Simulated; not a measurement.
# CsHgCl3: one candidate structure, part 3 of 4

Where does CsHgCl3 go from the start given, structure listed in a database for this formula (P-42_1m, No. 113)?

DFT PBE, scalar-relativistic, plane waves, PAW. The steps go on from the part before.

### 5 Second relaxation, mesh chosen anew

Contents of input.yaml:

```yaml
crystal:
  lattice:
    - [7.727543828, 0.0, 0.0]
    - [0.0, 7.727543828, 0.0]
    - [0.0, 0.0, 5.6229708103]
  atoms:
    - { symbol: Cs, position: [0.0, 0.0, 0.0] }
    - { symbol: Cs, position: [0.5, 0.5, 0.0] }
    - { symbol: Hg, position: [0.0, 0.5, 0.5002886575] }
    - { symbol: Hg, position: [0.5, 0.0, 0.4997113425] }
    - { symbol: Cl, position: [0.0, 0.5, -0.0014797427] }
    - { symbol: Cl, position: [0.2223958005, 0.7223958005, 0.4975549032] }
    - { symbol: Cl, position: [0.2776041995, 0.2223958005, 0.5024450968] }
    - { symbol: Cl, position: [0.7223958005, 0.7776041995, 0.5024450968] }
    - { symbol: Cl, position: [0.7776041995, 0.2776041995, 0.4975549032] }
    - { symbol: Cl, position: [0.5, 0.0, 1.0014797427] }
basis:
  ecutwfc: 420
kpoints:
  mp_grid: { grid: [4, 4, 6] }
hamiltonian:
  xc: pbe
scf:
  occupations: { method: gaussian, width: 0.02 }
output:
  forces: true
  stress: true
  eigenvalues: true
relax:
  adjacent_minimum: "off"
  f_tol: 0.01
  max_steps: 80
  cell: { stress_tol: 0.05 }
```

Run with:

```sh
$ dft run input.yaml --threads 1 --pin off --max-ram 2560MiB --backend cpu --events-out ev --progress --plain --runs-dir out
```

The program printed:

```text
Warning: RAYON_NUM_THREADS=1 ignored (pool sized by the plan → 1); use --threads N
Engine: dft, aarch64-unknown-linux-gnu
Pseudopotentials: kind: paw
Pseudopotential: Cs, paw, valence charge 9, recommended cutoff 420 eV (normal), Cs.paw
Pseudopotential: Hg, paw, valence charge 20, recommended cutoff 420 eV (normal), Hg.paw
Pseudopotential: Cl, paw, valence charge 7, recommended cutoff 420 eV (normal), Cl.paw
Functional definition: PBE
  parameter kappa = 0.804
  parameter beta = 0.06672455060314922
  exchange = pbe_x(kappa = kappa, mu = beta*pi^2/3)
  correlation = pbe_c(beta = beta)
Crystal: 10 atoms, lattice volume = 335.775 Å³
Basis set: ecut = 420 eV, 6583 PW (Γ), exchange–correlation on 108×108×80 points (8 copies of the dense FFT grid, shifted against one another)
Bands: 60, of which v1, the nominal top of the filled ones, is band 50 counted from 1 (49 counted from 0)
Symmetry: 8 space group operations
Space group: P-421m (ITA 113), of the structure as read, at distance tolerance 7.0e-5 Å
k-points: 24 of 96 (time reversal used)
Non-local potential: Cs, projectors of the file, l = 0: 3, l = 1: 2, l = 2: 2, l = 3: 2
Non-local potential: Hg, projectors of the file, l = 0: 3, l = 1: 2, l = 2: 2, l = 3: 1
Non-local potential: Cl, projectors of the file, l = 0: 2, l = 1: 2, l = 2: 2
PAW form: soft (Blöchl's): semilocal exchange-correlation on the pseudo side does not see the compensation charge
PAW one-centre angular grid: Cs, 194 points (default); XC on 64 Gauss nodes
PAW one-centre angular grid: Hg, 590 points (default); XC on 64 Gauss nodes
PAW one-centre angular grid: Cl, 110 points (default); XC on 64 Gauss nodes
Initial density: superposition of atomic densities (neutral atoms: chi_scale 0, normalization atom), corrected by the library's trained network
Initial wavefunctions: pseudopotential atomic-orbital guess
Functional: x = pbe(κ = 0.804, μ = 0.2195149727645171), c = pbe(β = 0.06672455060314922)
SCF iter   1: F=—  HF=-45457.390325 eV  |F-HF|=—  |Δ(HF+E_count)|=         —  Δρ=7.42e-4  dr2=2.26e-3  ethr=1.77e-3  ⟨swp⟩=9.2  Hψ=6457  notcnv=0  defer=9
preconditioner: auto → Resta (q_TF=auto, 2.230 Å⁻¹)  ε∞=3.7  [insulator: Δε(μ)=1.061 eV  Ē_g=11.045 eV  σ=0.020 eV  W_gap=1.00  n_scr=62 (ndim 8)  ℏωp=18.1 eV  f_vac=0.086  D(μ)=0.00/eV (n_scr^D=0)  ε∞_Penn≈3.7]
SCF iter   2: F=—  HF=-45457.394160 eV  |F-HF|=—  |Δ(HF+E_count)|=   3.84e-3  Δρ=3.52e-4  dr2=4.64e-4  ethr=2.26e-6  ⟨swp⟩=3.0  Hψ=3691  notcnv=0  defer=83
SCF iter   3: F=—  HF=-45457.394118 eV  |F-HF|=—  |Δ(HF+E_count)|=   4.21e-5  Δρ=1.73e-4  dr2=1.02e-4  ethr=4.64e-7  ⟨swp⟩=2.0  Hψ=1774  notcnv=0  defer=83
SCF iter   4: F=—  HF=-45457.394131 eV  |F-HF|=—  |Δ(HF+E_count)|=   1.25e-5  Δρ=2.90e-5  dr2=6.34e-6  ethr=1.02e-7  ⟨swp⟩=2.2  Hψ=2249  notcnv=0  defer=83
SCF iter   5: F=—  HF=-45457.394420 eV  |F-HF|=—  |Δ(HF+E_count)|=   2.89e-4  Δρ=1.19e-5  dr2=5.83e-7  ethr=6.34e-9  ⟨swp⟩=2.0  Hψ=2308  notcnv=0  defer=83
SCF iter   6: F=-45457.394420 eV  HF=-45457.394420 eV  |F-HF|=3.02e-9  |Δ(HF+E_count)|=   2.39e-7  Δρ=2.89e-6  dr2=4.30e-8  ethr=1.00e-10  ⟨swp⟩=13.7  Hψ=6852  notcnv=0
the search or the solves at the SCF's close seem to have found levels that the self-consistency loop had missed (the run counts 1). By its estimate they hold under 1e-12 electrons; where the run keeps them, the occupations were computed again with them
SCF 1 converged in 6 iterations: F = -45457.394420 eV  dr2 = 4.30e-8
relax step   1: F+E_penalty+E_count = -45457.39442046 eV  Δ(F+E_penalty+E_count) = +0.000e0 eV  max|allowed force component| = 4.823e-3 eV/Å  Δτ_max = 0.0000 Å  P = +0.015 GPa  Ω = 335.775 Å³  (6 SCF iters, dr2 threshold 1.00e-7 eV, accepted)
Initial density: handed on by an earlier stage of this run
Initial wavefunctions: pseudopotential atomic-orbital guess (no wavefunctions were taken with the density)
iter 1 solved again at ethr=4.54e-7 eV; its pass at ethr=3.10e-3 eV (dr2=4.54e-4 eV) is discarded
SCF iter   1: F=—  HF=-45457.394147 eV  |F-HF|=—  |Δ(HF+E_count)|=         —  Δρ=2.92e-6  dr2=3.59e-8  ethr=4.54e-7  ⟨swp⟩=5.4  Hψ=10700  notcnv=0  defer=2
eigensolver tolerance schedule: the retry pair's looser diagonalisation over-reported the residual by 12654.12 of it (diagonalisation noise at an unbounded share of the residual, at the tolerance the schedule requests for it); recorded, not acted on — ethr = c·dr2/N_el stays at c = 1.0e-1
preconditioner: auto → Resta (q_TF=auto, 2.230 Å⁻¹)  ε∞=3.7  [insulator: Δε(μ)=1.069 eV  Ē_g=11.042 eV  σ=0.020 eV  W_gap=1.00  n_scr=62 (ndim 8)  ℏωp=18.1 eV  f_vac=0.085  D(μ)=0.00/eV (n_scr^D=0)  ε∞_Penn≈3.7]
SCF iter   2: F=—  HF=-45457.394420 eV  |F-HF|=—  |Δ(HF+E_count)|=   2.74e-4  Δρ=1.57e-6  dr2=1.71e-8  ethr=3.59e-11  ⟨swp⟩=3.1  Hψ=3620  notcnv=0  defer=1
SCF iter   3: F=—  HF=-45457.394420 eV  |F-HF|=—  |Δ(HF+E_count)|=   1.41e-8  Δρ=7.52e-7  dr2=5.10e-9  ethr=1.71e-11  ⟨swp⟩=2.0  Hψ=2203  notcnv=0  defer=1
SCF iter   4: F=—  HF=-45457.394420 eV  |F-HF|=—  |Δ(HF+E_count)|=   3.65e-9  Δρ=2.97e-7  dr2=4.96e-10  ethr=5.10e-12  ⟨swp⟩=2.0  Hψ=2231  notcnv=0  defer=1
SCF iter   5: F=-45457.394420 eV  HF=-45457.394420 eV  |F-HF|=1.02e-10  |Δ(HF+E_count)|=  2.91e-11  Δρ=1.09e-7  dr2=4.50e-11  ethr=1.00e-12  ⟨swp⟩=6.3  Hψ=6762  notcnv=0
the search or the solves at the SCF's close seem to have found levels that the self-consistency loop had missed (the run counts 1). By its estimate they hold under 1e-12 electrons; where the run keeps them, the occupations were computed again with them
SCF 2 converged in 5 iterations: F = -45457.394420 eV  dr2 = 4.50e-11
relax step   2: F+E_penalty+E_count = -45457.39442047 eV  Δ(F+E_penalty+E_count) = -1.631e-8 eV  max|allowed force component| = 4.824e-3 eV/Å  Δτ_max = 0.0000 Å  P = +0.015 GPa  Ω = 335.775 Å³  stress off target by 2.79e-2 GPa  SCF on the basis re-selected at this cell (its energy is not comparable with the rows above)  (5 SCF iters)
basis re-selected at this cell: Δ(F+E_penalty+E_count) = -1.631e-8 eV, ΔP = -0.000 GPa vs the last step (what re-selecting the basis moved, of the pressure what is left beyond the Pulay correction that the steps carried, after the strain that the cell walked since its last selection, with what the two solves' SCF thresholds leave and, on support functions, any second-order correction that the steps lacked; it is no measure of the basis error at this ecutwfc). This SCF's stress stands 2.79e-2 GPa from its target on what of the cell is left free (relax.cell.stress_tol is 5.00e-2 GPa) and its largest allowed force component is 4.82e-3 eV/Å (relax.f_tol is 1.00e-2 eV/Å): within both
SCF converged after 5 iterations
Free energy (F): -45457.394420 eV
Harris-Foulkes:  -45457.394420 eV  (|F-HF|=1.02e-10)
Internal energy: -45457.394420 eV  (E = F + TS)
E sigma→0 (E₀):  -45457.394420 eV
Fermi energy:    3.774784 eV
--- Per-component energies (eV) ---
  E_band       = -1382.250025
  E_kinetic    = 2451.933546
  E_local      = -10847.038288  (includes V_loc(G=0)·N_el)
  E_nonlocal   = 380.176606
  E_hartree    = 4520.616649
  E_xc         = -1429.120658
  E_vxc        = -1505.245150  (∫ρ·V_xc dr)
  E_paw        = -33977.736371  (= ΣΔE_a)
  E_vpaw       = -903.312870  (= ΣTr[D̂ρ^β])
  E_aug_tail   = 0.002438  (compensation charges beyond the density's cutoff)
  E_ewald      = -6556.228342
  E_smearing   = -0.000000  (= −TS)
  E_closure    = -0.000000  (closes the sum)
  Σ components = -45457.394420   (vs F -45457.394420, Δ=0.00e0)
--- Forces (eV/Å), atoms counted from 1 ---
  atom   1  Cs     0.00000000     0.00000000    -0.00000000
  atom   2  Cs     0.00000000    -0.00000000     0.00000000
  atom   3  Hg     0.00000000    -0.00000000    -0.00383598
  atom   4  Hg     0.00000000     0.00000000     0.00383598
  atom   5  Cl    -0.00000000     0.00000000     0.00482375
  atom   6  Cl    -0.00129192    -0.00129192     0.00167126
  atom   7  Cl     0.00129192    -0.00129192    -0.00167126
  atom   8  Cl    -0.00129192     0.00129192    -0.00167126
  atom   9  Cl     0.00129192     0.00129192     0.00167126
  atom  10  Cl    -0.00000000    -0.00000000    -0.00482375
  max |Σ_I F_I| component: 5.42e-18 eV/Å
--- Stress (GPa, compression-positive) ---
        0.027888       0.000000       0.000000
        0.000000       0.027888      -0.000000
        0.000000      -0.000000      -0.009409
  P = ⅓ Tr σ = 0.0155 GPa (0.155 kbar)
--- Band table (eV; the first three rows and the last of 24) ---
  k-point 0: bands = ["-110.3131", "-110.3131", "-58.8768", "-58.8768", "-58.8014", "-58.8014", "-58.7150", "-58.7150", "-16.6947", "-16.6888", "-11.0330", "-10.7819", "-10.6707", "-10.6707", "-9.9334", "-9.9092", "-3.5354", "-3.5303", "-3.5303", "-3.4925", "-3.4925", "-3.4875", "-3.3401", "-3.1455", "-2.5560", "-2.4231", "-2.4231", "-2.4064", "-2.1198", "-2.1198", "-2.0462", "-1.9524", "-0.7011", "-0.0182", "-0.0182", "0.4375", "0.8181", "1.1776", "1.4393", "1.5692", "1.5692", "1.6793", "1.6793", "1.7561", "2.0397", "2.0397", "2.0419", "2.1130", "2.1980", "2.1980", "4.3094", "7.2049", "8.1834", "8.8941", "8.9144", "9.2978", "9.2978", "10.0155", "10.0155", "10.1671"]
  k-point 1: bands = ["-110.3131", "-110.3131", "-58.8768", "-58.8768", "-58.8014", "-58.8014", "-58.7150", "-58.7150", "-16.6941", "-16.6884", "-11.0289", "-10.7791", "-10.6695", "-10.6695", "-9.9170", "-9.8997", "-3.5475", "-3.5449", "-3.5449", "-3.5216", "-3.4901", "-3.4901", "-3.3233", "-3.1470", "-2.5406", "-2.4254", "-2.4254", "-2.4062", "-2.1269", "-2.1269", "-2.1174", "-2.0879", "-1.1645", "-0.0116", "-0.0116", "0.2938", "1.2297", "1.2935", "1.3168", "1.5530", "1.5530", "1.6443", "1.6443", "1.9298", "2.1150", "2.1212", "2.1212", "2.2292", "2.2292", "2.5144", "4.4954", "7.2962", "8.4328", "8.9994", "8.9994", "9.0512", "9.1000", "9.7941", "10.2165", "10.2165"]
  k-point 2: bands = ["-110.3131", "-110.3131", "-58.8768", "-58.8768", "-58.8014", "-58.8014", "-58.7150", "-58.7150", "-16.6928", "-16.6876", "-11.0209", "-10.7738", "-10.6670", "-10.6670", "-9.8833", "-9.8799", "-3.5857", "-3.5760", "-3.5760", "-3.5677", "-3.4828", "-3.4828", "-3.2944", "-3.1519", "-2.5136", "-2.4301", "-2.4301", "-2.4205", "-2.4058", "-2.2516", "-2.1407", "-2.1407", "-1.6059", "0.0004", "0.0004", "0.1489", "1.1526", "1.3348", "1.4623", "1.5344", "1.5344", "1.5921", "1.5921", "2.1191", "2.1776", "2.1776", "2.3729", "2.3729", "2.7174", "3.0747", "5.1291", "7.6131", "8.5399", "8.5399", "8.9606", "8.9653", "9.6227", "9.6734", "10.0261", "10.4034"]
  k-point 23: bands = ["-110.3131", "-110.3131", "-58.8768", "-58.8768", "-58.8014", "-58.8014", "-58.7150", "-58.7150", "-16.6895", "-16.6895", "-10.8927", "-10.8927", "-10.6716", "-10.6716", "-9.8745", "-9.8745", "-3.5477", "-3.5477", "-3.5168", "-3.5168", "-3.4512", "-3.4512", "-3.2729", "-3.2729", "-2.5234", "-2.5234", "-2.4748", "-2.4748", "-2.4734", "-2.4734", "-2.1635", "-2.1635", "-0.8066", "-0.8066", "0.1542", "0.1542", "1.3375", "1.3375", "1.3808", "1.3808", "1.3973", "1.3973", "1.6643", "1.6643", "2.0757", "2.0757", "2.4242", "2.4242", "3.1643", "3.1643", "6.9392", "6.9392", "9.2004", "9.2004", "9.3927", "9.3927", "10.0905", "10.0905", "10.3896", "10.3896"]
--- Relaxed structure (1 steps of the walk, 1 accepted, 1 SCFs on fresh bases) ---
  F+E_penalty+E_count = -45457.39442047 eV   max|allowed force component| = 4.824e-3 eV/Å   (the final SCF, on the basis selected at the relaxed cell)
  cell:  # Å, volume = 335.7753 Å³
    - [7.727543828, 0.0, 0.0]
    - [0.0, 7.727543828, 0.0]
    - [0.0, 0.0, 5.6229708103]
  atoms:
    - { symbol: Cs, position: [0.0, 0.0, 0.0] }
    - { symbol: Cs, position: [0.5, 0.5, 0.0] }
    - { symbol: Hg, position: [0.0, 0.5, 0.5002886575] }
    - { symbol: Hg, position: [0.5, 0.0, 0.4997113425] }
    - { symbol: Cl, position: [0.0, 0.5, -0.0014797427] }
    - { symbol: Cl, position: [0.2223958005, 0.7223958005, 0.49755490319999995] }
    - { symbol: Cl, position: [0.2776041995, 0.2223958005, 0.5024450968] }
    - { symbol: Cl, position: [0.7223958005, 0.7776041995, 0.5024450968] }
    - { symbol: Cl, position: [0.7776041995, 0.2776041995, 0.49755490319999995] }
    - { symbol: Cl, position: [0.5, 0.0, 1.0014797427] }
```

It took 2 min on 1 thread of Arm Neoverse V1, shared host; peak memory 0.69 GiB.

Step by step:

```csv
step,E - E(step 1) (eV/cell),largest force component (eV/Å),pressure (GPa),volume (Å³)
1,0.0000,0.0048,0.02,335.78
2,0.0000,0.0048,0.02,335.78
```

Step 1 is the start. Step 2 repeats the geometry before it on a plane-wave basis chosen anew for that cell, so its energy need not be comparable with the rows above.

|  | before | after | change |
| --- | --- | --- | --- |
| a (Å) | 7.728 | 7.728 | 0.0 % |
| b (Å) | 7.728 | 7.728 | 0.0 % |
| c (Å) | 5.623 | 5.623 | 0.0 % |
| volume (Å³/atom) | 33.58 | 33.58 | 0.0 % |
| shortest distance (Å) | 2.430 | 2.430 | 0.0 % |
| space group (0.01 Å) | P-42_1m | P-42_1m | same |

Forces and stress were held to the start's 8 operations: a distortion of lower symmetry was not tested.

(Continued in part 4 of 4.)
